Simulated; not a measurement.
# Co3Sn2: altered inputs and their outcomes, part 2 of 2

Aim, for Co3Sn2: alter the input in ways that users do by mistake, and trace each outcome to its cause.

DFT PBEsol, scalar-relativistic, plane waves, PAW. The steps go on from the part before.

The input of step 2, to which the differences refer:

```yaml
crystal:
  lattice:
    - [4.2229921449, 0.0, 0.0]
    - [-2.1114960725, 3.6572184775, 0.0]
    - [0.0, 0.0, 5.066854]
  atoms:
    - { symbol: Co, position: [0.0, 0.0, 0.746357], spin: 1.28 }
    - { symbol: Co, position: [0.0, 0.0, 0.253643], spin: 1.28 }
    - { symbol: Co, position: [0.66666667, 0.33333333, 0.0], spin: 0.61 }
    - { symbol: Sn, position: [0.66666667, 0.33333333, 0.5] }
    - { symbol: Sn, position: [0.33333333, 0.66666667, 0.0] }
basis:
  ecutwfc: 420
kpoints:
  mp_grid: { grid: [12, 12, 8] }
hamiltonian:
  xc: pbesol
scf:
  occupations: { method: gaussian, width: 0.1 }
output:
  forces: true
  stress: true
  eigenvalues: true
  populations: true
  write_density: true
  write_potential: true
  elf: true
  volumetric_format: npy
magnetization:
  spin_polarized: true
```

## 4. Trial 2

input.yaml

```yaml
crystal:
  lattice:
    - [4.2229921449, 0.0, 0.0]
    - [-2.1114960725, 3.6572184775, 0.0]
    - [0.0, 0.0, 5.066854]
  atoms:
    - { symbol: Co, position: [0.0, 0.0, 0.746357], spin: 1.25 }
    - { symbol: Co, position: [0.0, 0.0, 0.253643], spin: 1.25 }
    - { symbol: Co, position: [0.6666666667, 0.3333333333, 0.0], spin: 0.55 }
    - { symbol: Sn, position: [0.6666666667, 0.3333333333, 0.5] }
    - { symbol: Sn, position: [0.3333333333, 0.6666666667, 0.0] }
basis:
  ecutwfc: 420
kpoints:
  mp_grid: { grid: [12, 12, 8] }
hamiltonian:
  xc: pbesol
scf:
  occupations: { method: gaussian, width: 0.1 }
  max_iter: 1
output:
  forces: true
  stress: true
  eigenvalues: true
  populations: true
magnetization:
  spin_polarized: true
```

On the command line:

```console
$ dft run input.yaml --threads 1 --pin off --max-ram 2560MiB --backend cpu --events-out ev --progress --plain --runs-dir out
```

Output:

```text
Warning: RAYON_NUM_THREADS=1 ignored (pool sized by the plan → 1); use --threads N
Engine: dft, x86_64-unknown-linux-gnu
Pseudopotentials: kind: paw
Pseudopotential: Co, paw, valence charge 17, recommended cutoff 420 eV (normal), Co.paw
Pseudopotential: Sn, paw, valence charge 14, recommended cutoff 420 eV (normal), Sn.paw
Functional definition: PBEsol
  exchange = pbesol_x
  correlation = pbesol_c
Crystal: 5 atoms, lattice volume = 78.255 Å³
Basis set: ecut = 420 eV, 1499 PW (Γ), exchange–correlation on 60×60×72 points (8 copies of the dense FFT grid, shifted against one another)
Bands: 50, of which v1, the nominal top of the filled ones, is band 40 counted from 1 (39 counted from 0)
Symmetry: 12 space group operations
Space group: P-6m2 (ITA 187), of the structure as read, at distance tolerance 4.3e-5 Å
Magnetic group: BNS 187.209 (UNI 1439), of the structure as read, at distance tolerance 4.3e-5 Å
k-points: 95 of 1152 (time reversal used)
Non-local potential: Co, projectors of the file, l = 0: 3, l = 1: 2, l = 2: 3, l = 3: 1
Non-local potential: Sn, projectors of the file, l = 0: 2, l = 1: 2, l = 2: 2, l = 3: 2
PAW form: soft (Blöchl's): semilocal exchange-correlation on the pseudo side does not see the compensation charge
PAW frozen core: Co, regenerated for the run's functional, and the local potential with it (the file was generated under x = pbe(κ = 0.804, μ = 0.2195149727645171), c = pbe(β = 0.06672455060314922))
PAW frozen core: Sn, regenerated for the run's functional, and the local potential with it (the file was generated under x = pbe(κ = 0.804, μ = 0.2195149727645171), c = pbe(β = 0.06672455060314922))
PAW one-centre angular grid: Co, 590 points (default); XC on 64 Gauss nodes
PAW one-centre angular grid: Sn, 590 points (default); XC on 64 Gauss nodes
Initial density: superposition of atomic densities (chi_scale 0.1, normalization cell)
Starting moments: Σ|m| = 3.05 μB on 3 of 5 sites
Initial wavefunctions: pseudopotential atomic-orbital guess
Functional: x = pbesol(κ = 0.804, μ = 0.12345679012345678), c = pbesol(β = 0.046)
iter 1 solved again at ethr=2.46e-3 eV; its pass at ethr=3.10e-3 eV (dr2=1.95e0 eV) is discarded
SCF iter   1: F=—  HF=-27174.932418 eV  |F-HF|=—  |Δ(HF+E_count)|=         —  Δρ=5.18e-2 (↑2.63e-2 ↓5.18e-2)  dr2=1.96e0  dr2_m=8.16e-1  M=3.559 μB ∫|m|=3.910 μB  β_m=0.30  ethr=2.46e-3  ⟨swp⟩=4.8  Hψ=96444  notcnv=0
Mixer restart at iter 1: flushing history
preconditioner: auto → Kerker (q_TF=auto, 2.733 Å⁻¹)  [metal: Δε(μ)=0.000 eV  Ē_g=13.295 eV  σ=0.100 eV  W_gap=0.00  n_scr=22 (ndim 8)  ℏωp=31.1 eV  f_vac=0.000  D(μ)=10.20/eV (n_scr^D=156)]
spin=Collinear: Kerker preconditioning applied to the charge; magnetization (m = ρ↑ − ρ↓) channel mixes plain (no charge-response kernel on spin).
Error: did not converge after 1 iterations: dr2 = 1.96e0 (threshold 1.00e-7), under the density mixer `msr1`, which `scf.mixing.algorithm: auto` chose by the deck's other keys (type `scf.mixing.algorithm: msr1` to keep it); raise `scf.max_iter`, which need not help a stalled SCF, or adjust the mixing (`scf.mixing`) or, under a smearing, its width (`scf.occupations.width`, in either direction: another width is another result); this SCF holds its density and magnetisation to the symmetry operations that it keeps, and cannot end on a state that breaks one of them: if the state sought breaks one, re-run with `crystal.symmetry.detect: false`, without `crystal.symmetry.time_reversal: true`, on a non-collinear deck whose state breaks time reversal, with `crystal.symmetry.time_reversal: false` beside it (there exact exchange or a DFT+U term alone can polarise the run; a magnetic state wants starting moments), where the deck allows it (that run may end on another state, and need not converge either); the iterations of this SCF solved its open shells (`scf.mixing.spin_hold`): under `scf.lower_state_search: off` none does, but the run then seeks no lower state either and can end higher; this run sums exchange and correlation on more points than the dense box has (`basis.xc_grid`), where a deck that converges on the dense box may not converge: try another level (where the key is left out runs that use forces, runs that use the stress, dielectric runs by a finite field, finite-displacement phonons, runs of phonons.displacement_patterns under a GGA or a meta-GGA, phonons by method: dfpt, dielectric runs by the response, runs on support functions, runs on PAW files under a meta-GGA or a hybrid on one, runs at kind: all_electron or under a hybrid on a GGA, runs under a text's formulas of a gradient, and runs on PAW files that evaluate rPW86 or Becke's exchange or LYP's correlation can take a finer level, which can go by the root key accuracy; a number is taken as typed), or, where it is served, `1`, the dense box, on which forces and the stress change with where the atoms sit on the grid; a lower level also moves a field's Born charges, by the response (dielectric, § Limitations, in the input reference) or by a finite field; under a meta-GGA, try another mixer (`scf.mixing.algorithm: anderson` or `broyden`); mind that the stability of the state on which such a run converges can go unchecked at the default of `scf.lower_state_search`; see `basis.xc_grid`, Limitations — the other mixer that `auto` picks from is left to try (`scf.mixing.algorithm: broyden`); it can need more iterations, either can converge an SCF that the other leaves open, and the two can end on different states; the input reference at `scf.mixing.algorithm` says more, and from which start to try it
```

It took 33 s on 1 thread of Intel Xeon Platinum 8259CL at 2.50GHz (Skylake/Cascade Lake), shared host; peak memory 0.72 GiB.

**Diagnosis.** The run ended without meeting its threshold. The fault is too few SCF iterations allowed. The limit came before the density residual met its threshold. The cure is a higher limit, or the default one.

## 5. Trial 3: an altered input

input.yaml

```yaml
crystal:
  lattice:
    - [4.2229921449, 0.0, 0.0]
    - [-2.1114960725, 3.6572184775, 0.0]
    - [0.0, 0.0, 5.066854]
  atoms:
    - { symbol: Co, position: [0.0, 0.0, 0.746357], spin: 1.25 }
    - { symbol: Co, position: [0.0, 0.0, 0.253643], spin: 1.25 }
    - { symbol: Co, position: [0.3333333333, 0.6666666667, 0.0], spin: 0.55 }
    - { symbol: Sn, position: [0.6666666667, 0.3333333333, 0.5] }
    - { symbol: Sn, position: [0.6666666667, 0.3333333333, 0.0] }
basis:
  ecutwfc: 420
kpoints:
  mp_grid: { grid: [12, 12, 8] }
hamiltonian:
  xc: pbesol
scf:
  occupations: { method: gaussian, width: 0.1 }
  max_iter: 90
output:
  forces: true
  stress: true
  eigenvalues: true
  populations: true
magnetization:
  spin_polarized: true
```

On the command line:

```console
$ dft run input.yaml --threads 1 --pin off --max-ram 2560MiB --backend cpu --events-out ev --progress --plain --runs-dir out
```

Output:

```text
Warning: RAYON_NUM_THREADS=1 ignored (pool sized by the plan → 1); use --threads N
Engine: dft, x86_64-unknown-linux-gnu
Pseudopotentials: kind: paw
Pseudopotential: Co, paw, valence charge 17, recommended cutoff 420 eV (normal), Co.paw
Pseudopotential: Sn, paw, valence charge 14, recommended cutoff 420 eV (normal), Sn.paw
Functional definition: PBEsol
  exchange = pbesol_x
  correlation = pbesol_c
Crystal: 5 atoms, lattice volume = 78.255 Å³
Basis set: ecut = 420 eV, 1499 PW (Γ), exchange–correlation on 60×60×72 points (8 copies of the dense FFT grid, shifted against one another)
Bands: 50, of which v1, the nominal top of the filled ones, is band 40 counted from 1 (39 counted from 0)
Symmetry: 12 space group operations
Space group: P-6m2 (ITA 187), of the structure as read, at distance tolerance 4.3e-5 Å
Magnetic group: BNS 187.209 (UNI 1439), of the structure as read, at distance tolerance 4.3e-5 Å
k-points: 95 of 1152 (time reversal used)
Non-local potential: Co, projectors of the file, l = 0: 3, l = 1: 2, l = 2: 3, l = 3: 1
Non-local potential: Sn, projectors of the file, l = 0: 2, l = 1: 2, l = 2: 2, l = 3: 2
PAW form: soft (Blöchl's): semilocal exchange-correlation on the pseudo side does not see the compensation charge
PAW frozen core: Co, regenerated for the run's functional, and the local potential with it (the file was generated under x = pbe(κ = 0.804, μ = 0.2195149727645171), c = pbe(β = 0.06672455060314922))
PAW frozen core: Sn, regenerated for the run's functional, and the local potential with it (the file was generated under x = pbe(κ = 0.804, μ = 0.2195149727645171), c = pbe(β = 0.06672455060314922))
PAW one-centre angular grid: Co, 590 points (default); XC on 64 Gauss nodes
PAW one-centre angular grid: Sn, 590 points (default); XC on 64 Gauss nodes
Initial density: superposition of atomic densities (chi_scale 0.1, normalization cell)
Starting moments: Σ|m| = 3.05 μB on 3 of 5 sites
Initial wavefunctions: pseudopotential atomic-orbital guess
Functional: x = pbesol(κ = 0.804, μ = 0.12345679012345678), c = pbesol(β = 0.046)
iter 1 solved again at ethr=1.83e-3 eV; its pass at ethr=3.10e-3 eV (dr2=1.45e0 eV) is discarded
SCF iter   1: F=—  HF=-27172.390301 eV  |F-HF|=—  |Δ(HF+E_count)|=         —  Δρ=6.75e-2 (↑4.99e-2 ↓6.75e-2)  dr2=1.46e0  dr2_m=2.21e0  M=4.070 μB ∫|m|=4.411 μB  β_m=0.30  ethr=1.83e-3  ⟨swp⟩=1.2  Hψ=47483  notcnv=0
Mixer restart at iter 1: flushing history
preconditioner: auto → Kerker (q_TF=auto, 2.733 Å⁻¹)  [metal: Δε(μ)=0.003 eV  Ē_g=13.337 eV  σ=0.100 eV  W_gap=0.02  n_scr=22 (ndim 8)  ℏωp=31.1 eV  f_vac=0.001  D(μ)=8.82/eV (n_scr^D=108)]
spin=Collinear: Kerker preconditioning applied to the charge; magnetization (m = ρ↑ − ρ↓) channel mixes plain (no charge-response kernel on spin).
SCF iter   2: F=—  HF=-27173.127042 eV  |F-HF|=—  |Δ(HF+E_count)|=   7.37e-1  Δρ=4.46e-2 (↑4.46e-2 ↓3.50e-2)  dr2=1.41e0  dr2_m=9.92e-1  M=3.943 μB ∫|m|=4.304 μB  β_m=0.57  ethr=1.83e-3  ⟨swp⟩=2.0  Hψ=11308  notcnv=0
SCF iter   3: F=—  HF=-27175.555018 eV  |F-HF|=—  |Δ(HF+E_count)|=    2.43e0  Δρ=1.34e-2 (↑1.27e-2 ↓1.34e-2)  dr2=7.49e-1  dr2_m=4.57e-2  M=3.629 μB ∫|m|=4.040 μB  β_m=0.67  ethr=1.78e-3  ⟨swp⟩=3.1  Hψ=16106  notcnv=0  defer=93
SCF iter   4: F=—  HF=-27175.763694 eV  |F-HF|=—  |Δ(HF+E_count)|=   2.09e-1  Δρ=1.91e-2 (↑9.00e-3 ↓1.91e-2)  dr2=8.56e-1  dr2_m=2.63e-2  M=3.424 μB ∫|m|=3.858 μB  β_m=0.78  ethr=9.48e-4  ⟨swp⟩=2.5  Hψ=14896  notcnv=0  defer=591
SCF iter   5: F=—  HF=-27175.660688 eV  |F-HF|=—  |Δ(HF+E_count)|=   1.03e-1  Δρ=1.49e-2 (↑5.95e-3 ↓1.49e-2)  dr2=1.84e-1  dr2_m=1.83e-2  M=3.414 μB ∫|m|=3.856 μB  β_m=0.89  ethr=9.48e-4  ⟨swp⟩=3.0  Hψ=15000  notcnv=0  defer=592
SCF iter   6: F=—  HF=-27175.678562 eV  |F-HF|=—  |Δ(HF+E_count)|=   1.79e-2  Δρ=1.17e-2 (↑4.90e-3 ↓1.17e-2)  dr2=1.22e-1  dr2_m=1.29e-2  M=3.510 μB ∫|m|=3.957 μB  β_m=0.84  ethr=2.33e-4  ⟨swp⟩=2.2  Hψ=13634  notcnv=0  defer=596
SCF iter   7: F=—  HF=-27175.670028 eV  |F-HF|=—  |Δ(HF+E_count)|=   8.53e-3  Δρ=4.63e-3 (↑1.67e-3 ↓4.63e-3)  dr2=1.92e-2  dr2_m=2.20e-3  M=3.519 μB ∫|m|=3.974 μB  β_m=0.78  ethr=1.54e-4  ⟨swp⟩=2.0  Hψ=13382  notcnv=0  defer=596
SCF iter   8: F=—  HF=-27175.670444 eV  |F-HF|=—  |Δ(HF+E_count)|=   4.16e-4  Δρ=7.78e-4 (↑7.78e-4 ↓7.31e-4)  dr2=1.14e-3  dr2_m=2.91e-4  M=3.547 μB ∫|m|=4.006 μB  β_m=0.89  ethr=2.43e-5  ⟨swp⟩=2.0  Hψ=12860  notcnv=0  defer=596
SCF iter   9: F=—  HF=-27175.670415 eV  |F-HF|=—  |Δ(HF+E_count)|=   2.93e-5  Δρ=4.54e-4 (↑3.40e-4 ↓4.54e-4)  dr2=4.62e-4  dr2_m=8.20e-6  M=3.560 μB ∫|m|=4.024 μB  β_m=0.94  ethr=1.45e-6  ⟨swp⟩=2.0  Hψ=13082  notcnv=0  defer=591
SCF iter  10: F=—  HF=-27175.670466 eV  |F-HF|=—  |Δ(HF+E_count)|=   5.17e-5  Δρ=2.28e-4 (↑9.42e-5 ↓2.28e-4)  dr2=3.29e-5  dr2_m=1.48e-5  M=3.559 μB ∫|m|=4.023 μB  β_m=0.97  ethr=5.85e-7  ⟨swp⟩=2.0  Hψ=11449  notcnv=0  defer=591
SCF iter  11: F=—  HF=-27175.670480 eV  |F-HF|=—  |Δ(HF+E_count)|=   1.32e-5  Δρ=1.78e-4 (↑1.01e-4 ↓1.78e-4)  dr2=4.43e-5  dr2_m=2.48e-6  M=3.557 μB ∫|m|=4.020 μB  β_m=0.95  ethr=4.17e-8  ⟨swp⟩=2.0  Hψ=12254  notcnv=0  defer=591
SCF iter  12: F=—  HF=-27175.670478 eV  |F-HF|=—  |Δ(HF+E_count)|=   1.80e-6  Δρ=1.06e-4 (↑6.34e-5 ↓1.06e-4)  dr2=1.81e-5  dr2_m=3.86e-7  M=3.557 μB ∫|m|=4.020 μB  β_m=0.82  ethr=4.17e-8  ⟨swp⟩=2.0  Hψ=12153  notcnv=0  defer=591
SCF iter  13: F=—  HF=-27175.670476 eV  |F-HF|=—  |Δ(HF+E_count)|=   2.03e-6  Δρ=5.94e-5 (↑2.25e-5 ↓5.94e-5)  dr2=3.02e-6  dr2_m=3.37e-7  M=3.557 μB ∫|m|=4.021 μB  β_m=0.91  ethr=2.28e-8  ⟨swp⟩=2.0  Hψ=13683  notcnv=0  defer=591
SCF iter  14: F=—  HF=-27175.670476 eV  |F-HF|=—  |Δ(HF+E_count)|=   4.37e-7  Δρ=3.73e-5 (↑1.17e-5 ↓3.73e-5)  dr2=1.27e-6  dr2_m=1.44e-7  M=3.557 μB ∫|m|=4.021 μB  β_m=0.96  ethr=3.82e-9  ⟨swp⟩=2.0  Hψ=11657  notcnv=0  defer=591
SCF iter  15: F=—  HF=-27175.670476 eV  |F-HF|=—  |Δ(HF+E_count)|=   2.32e-8  Δρ=5.99e-6 (↑2.48e-6 ↓5.99e-6)  dr2=1.43e-8  dr2_m=9.29e-9  M=3.557 μB ∫|m|=4.021 μB  β_m=0.98  ethr=1.61e-9  ⟨swp⟩=2.0  Hψ=11820  notcnv=0  defer=591
SCF iter  16: F=-27175.670476 eV  HF=-27175.670476 eV  |F-HF|=2.39e-8  |Δ(HF+E_count)|=   2.82e-9  Δρ=3.57e-6 (↑3.13e-6 ↓3.57e-6)  dr2=2.38e-8  dr2_m=2.95e-10  M=3.557 μB ∫|m|=4.020 μB  ethr=1.82e-11  ⟨swp⟩=8.5  Hψ=41267  notcnv=0
SCF 1 converged in 16 iterations: F = -27175.670476 eV  dr2 = 2.38e-8
SCF converged after 16 iterations
Magnetization: 3.5566 μB (41.2783 up, 37.7217 down)
Absolute magnetization: 4.0219 μB (∫|ρ↑−ρ↓|, with the PAW one-centre terms)
Spin contamination: 0.0799 ħ² per cell (⟨S²⟩ above its minimum at these occupations)
Per-site moments (μB) at R_I (Å): [(1.265404046033445, 1.02981033447435), (1.265404046033444, 1.02981033447435), (1.2106652846024124, 1.005735081307761), (-0.016693041848608356, 1.0450386375), (-0.01894602432027409, 1.005735081307761)]
Free energy (F): -27175.670476 eV
Harris-Foulkes:  -27175.670476 eV  (|F-HF|=2.39e-8)
Internal energy: -27175.630934 eV  (E = F + TS)
E sigma→0 (E₀):  -27175.650705 eV
Entropy (-TS):   -0.039542 eV (-7.908 meV/atom)
Fermi energy:    15.230602 eV
--- Per-component energies (eV) ---
  E_band       = -930.410146
  E_kinetic    = 1742.677129
  E_local      = -11745.510129  (includes V_loc(G=0)·N_el)
  E_nonlocal   = 1327.038082
  E_hartree    = 5375.903964
  E_xc         = -1230.244198
  E_vxc        = -805.970865  (∫ρ·V_xc dr)
  E_paw        = -12595.838354  (= ΣΔE_a)
  E_vpaw       = -2200.433885  (= ΣTr[D̂ρ^β])
  E_aug_tail   = 0.000144  (compensation charges beyond the density's cutoff)
  E_ewald      = -10050.792510
  E_core_change = 1.134937  (= ΣΔE_core)
  E_smearing   = -0.039542  (= −TS)
  E_closure    = -0.000000  (closes the sum)
  Σ components = -27175.670476   (vs F -27175.670476, Δ=0.00e0)
--- Forces (eV/Å), atoms counted from 1 ---
  atom   1  Co    -0.00000000    -0.00000000    -0.03311402
  atom   2  Co    -0.00000000    -0.00000000     0.03311402
  atom   3  Co    -0.00000000    -0.00000000     0.00000000
  atom   4  Sn     0.00000000     0.00000000    -0.00000000
  atom   5  Sn     0.00000000     0.00000000    -0.00000000
  max |Σ_I F_I| component: 1.60e-16 eV/Å
--- Stress (GPa, compression-positive) ---
       -6.290086      -0.000000      -0.000000
       -0.000000      -6.290086      -0.000000
       -0.000000      -0.000000      27.050083
  P = ⅓ Tr σ = 4.8233 GPa (48.233 kbar)
--- Band table (eV; the first three rows and the last of 190) ---
  k-point 0 ↑: bands = ["-79.8892", "-79.8740", "-79.6361", "-43.6507", "-43.5083", "-43.2092", "-43.1849", "-43.1849", "-43.1678", "-43.1678", "-43.0305", "-43.0305", "-7.2480", "-6.5818", "-6.5818", "-6.1563", "-6.1563", "-6.0420", "-6.0420", "-5.9394", "-5.9394", "-5.7099", "3.4261", "9.4349", "9.7374", "11.1512", "11.1512", "12.0219", "12.0931", "12.0931", "12.8185", "12.8185", "13.6056", "13.6056", "13.9229", "13.9254", "13.9254", "14.3420", "14.3420", "15.1634", "17.1930", "17.1930", "17.3212", "18.7142", "18.7142", "20.9181", "20.9181", "20.9303", "21.5355", "22.6238"]
  k-point 1 ↑: bands = ["-79.8887", "-79.8746", "-79.6361", "-43.6455", "-43.5136", "-43.2092", "-43.1842", "-43.1842", "-43.1684", "-43.1684", "-43.0305", "-43.0305", "-7.1915", "-6.5587", "-6.5587", "-6.1540", "-6.1540", "-6.0443", "-6.0443", "-5.9653", "-5.9653", "-5.7702", "3.5135", "8.1996", "10.9775", "11.1859", "11.1859", "12.0996", "12.1182", "12.1182", "12.8188", "12.8188", "13.5409", "13.5409", "13.9534", "13.9534", "13.9567", "14.3004", "14.3004", "15.2437", "17.2622", "17.2622", "17.3651", "18.7654", "18.7654", "20.3478", "20.6129", "20.6129", "21.6097", "22.9374"]
  k-point 2 ↑: bands = ["-79.8871", "-79.8762", "-79.6361", "-43.6305", "-43.5287", "-43.2093", "-43.1824", "-43.1824", "-43.1703", "-43.1703", "-43.0304", "-43.0304", "-7.0298", "-6.4924", "-6.4924", "-6.1481", "-6.1481", "-6.0505", "-6.0505", "-6.0382", "-6.0382", "-5.9412", "3.7737", "6.9713", "11.2743", "11.2743", "11.9940", "12.1771", "12.1771", "12.3764", "12.8319", "12.8319", "13.3967", "13.3967", "13.9899", "13.9985", "13.9985", "14.1979", "14.1979", "15.7104", "17.4514", "17.4514", "17.5061", "18.8530", "18.8530", "19.4725", "20.1020", "20.1020", "21.7657", "22.4690"]
  k-point 94 ↓: bands = ["-78.4109", "-78.4081", "-78.2427", "-41.9686", "-41.9495", "-41.8454", "-41.8322", "-41.8305", "-41.8282", "-41.7952", "-41.7815", "-41.5910", "-6.5032", "-6.4612", "-6.2966", "-6.2915", "-6.2714", "-6.2693", "-6.1563", "-6.1495", "-6.0648", "-6.0634", "6.1079", "6.7389", "10.4599", "10.5380", "11.2826", "11.9197", "13.6491", "13.8928", "13.9264", "14.0595", "14.1739", "14.3030", "14.4485", "14.5209", "15.0548", "15.1276", "15.2255", "15.3662", "15.4046", "15.5838", "15.8052", "20.9017", "21.2612", "23.2084", "23.4212", "23.4734", "23.6369", "23.8937"]
--- Löwdin populations: 5 sites ---
  site symbol       q [e]    m [muB]
     0     Co     16.5903     1.2578
     1     Co     16.5903     1.2578
     2     Co     16.6260     1.2219
     3     Sn     14.2056    -0.0685
     4     Sn     14.3553    -0.0272
  spilling = 0.008006 (of n_electrons = 79.000000)
```

Wall time 2 min (1 thread of Intel Xeon Platinum 8259CL at 2.50GHz (Skylake/Cascade Lake), shared host); peak memory 0.78 GiB.

**Diagnosis.** The run finishes without an error. The fault is two atoms' positions swapped. Two unlike atoms sit on each other's sites. It gives an energy at zero smearing 538 meV per atom above the sound run's, a pressure of 4.8 GPa against -5.9, a largest force of 0.03 eV/Å against 0.00 and site moments Co +1.27 (×2), Co +1.21 μB against Co +1.14 (×2), Co +0.50. The cure is the atoms on their own sites.

## 6. Trial 4

input.yaml

```yaml
crystal:
  lattice:
    - [4.2229921449, 0.0, 0.0]
    - [-2.1114960725, 3.6572184775, 0.0]
    - [0.0, 0.0, 5.066854]
  atoms:
    - { symbol: Co, position: [0.0, 0.0, 0.746357], spin: 1.25 }
    - { symbol: Co, position: [0.0, 0.0, 0.253643], spin: 1.25 }
    - { symbol: Co, position: [0.6666666667, 0.3333333333, 0.0], spin: 0.55 }
    - { symbol: Sn, position: [0.6666666667, 0.3333333333, 0.5] }
    - { symbol: Sn, position: [0.3333333333, 0.6666666667, 0.0] }
basis:
  ecutwfc: 25
kpoints:
  mp_grid: { grid: [12, 12, 8] }
hamiltonian:
  xc: pbesol
scf:
  occupations: { method: gaussian, width: 0.1 }
  max_iter: 77
output:
  forces: true
  stress: true
  eigenvalues: true
  populations: true
magnetization:
  spin_polarized: true
```

On the command line:

```console
$ dft run input.yaml --threads 1 --pin off --max-ram 2560MiB --backend cpu --events-out ev --progress --plain --runs-dir out
```

Output:

```text
Error: inconsistent input (basis.ecutwfc, kpoints): the smallest per-k basis holds n_pw = 16 plane waves (k-point 30, counted from 0 among those solved) but the deck needs at least 42 band(s) per channel, and no run solves more bands than the smallest per-k basis has plane waves; raise basis.ecutwfc until the smallest per-k basis, which caps the automatic band count, holds at least 42 plane waves
```

Wall time 0.25 s (1 thread of Intel Xeon Platinum 8259CL at 2.50GHz (Skylake/Cascade Lake), shared host); peak memory 0.099 GiB.

What went wrong: The program refused the input before any cycle. The fault is a cutoff meant in rydberg typed as eV. A bare number is read in eV; 1 Ry is 13.606 eV. The cure is a cutoff in eV, here the recommended one.

## 7. What came out

What follows sums up all 2 parts.

| quantity | value |
| --- | --- |
| trial 1 | Cartesian positions typed as fractional ones: converged, wrong result |
| trial 2 | too few SCF iterations allowed: not converged |
| trial 3 | two atoms' positions swapped: converged, wrong result |
| trial 4 | a cutoff meant in rydberg typed as eV: refused |

What this shows: Of the 4 altered inputs in this session: 1 refused, 1 not converged or ended by an error and 2 finished with a wrong result. Those that finish are the dangerous kind: their numbers look like results, and only the log's warnings or a comparison with a sound run give them away. Where forces pass 15 eV/Å atoms stand far too close, the PAW spheres overlap strongly and those numbers are rough.
